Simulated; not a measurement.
Crystal: NaPdO3.

```
Pd Na O
1.0
     3.99115    0.00000    0.00000
     0.00000    3.99115    0.00000
     0.00000    0.00000    3.99115
Pd Na O
1 1 3
Cartesian
  1.9956 1.9956 1.9956
  0.0000 0.0000 0.0000
  0.0000 1.9956 1.9956
  1.9956 0.0000 1.9956
  1.9956 1.9956 0.0000
```

The cell comes from a database or a generator and needn't be the stable form of this composition.

| Property | Result |
| --- | --- |
| Program | unnamed code |
| Task | relaxation of cell and atoms |
| Functional | r2SCAN |
| Dispersion | D3(BJ)-ATM |
| Potentials or basis | built-in PAW |
| Cutoff | 500 eV (not typed: the program's choice for these potentials) |
| k mesh | 7 × 7 × 7 |
| Occupations | fermi-dirac, width 0.05 eV |
| Spin | no spin polarisation |

At the start: volume 12.72 Å³/atom.

How do energy, volume and symmetry change on relaxing?

It ends after 5 steps and the volume is 11.74 Å³/atom (-7.7 %); space group Pm-3m (No. 221, to 0.05 Å).

The path:
```tsv
step	energy change (eV)	largest force (eV/Å)	volume (Å³)
1	0.0000	0.0000	63.58
2	-0.1400	0.0000	60.14
3	-0.1560	0.0000	58.37
4	-0.1565	0.0000	58.69
5	-0.1526	0.0000	58.69
```

Final structure:
```cif
data_structure
_symmetry_space_group_name_H-M 'P 1'
_symmetry_Int_Tables_number 1
_cell_length_a 3.8861
_cell_length_b 3.8861
_cell_length_c 3.8861
_cell_angle_alpha 90.000
_cell_angle_beta 90.000
_cell_angle_gamma 90.000
_cell_volume 58.69
loop_
_atom_site_label
_atom_site_type_symbol
_atom_site_fract_x
_atom_site_fract_y
_atom_site_fract_z
_atom_site_occupancy
Pd1 Pd 0.50000 0.50000 0.50000 1
Na1 Na 0.00000 0.00000 0.00000 1
O1 O 0.00000 0.50000 0.50000 1
O2 O 0.50000 0.00000 0.50000 1
O3 O 0.50000 0.50000 0.00000 1
```

Caveat: the plane-wave basis is chosen anew once the cell has moved, so the energies of steps on either side of that aren't comparable; an odd number of electrons without spin polarisation forces a metal; a magnetic or distorted state may lie lower; pairwise dispersion overbinds metals, which lowers pressure and volume; the PAW data sets come from PBE, with cores solved anew for the run's functional, which leaves a small shift of forces and pressure.

The run behind this (5 atoms in its input) took 16 s of wall time on 2 threads of Arm Neoverse V2, with a peak memory of 0.47 GiB. Command: `dft run input.yaml --threads 2 --pin off --max-ram 5632MiB --backend cpu --events-out ev --progress --plain --runs-dir out`. The host was shared, so the time is rough. The program was a development build.
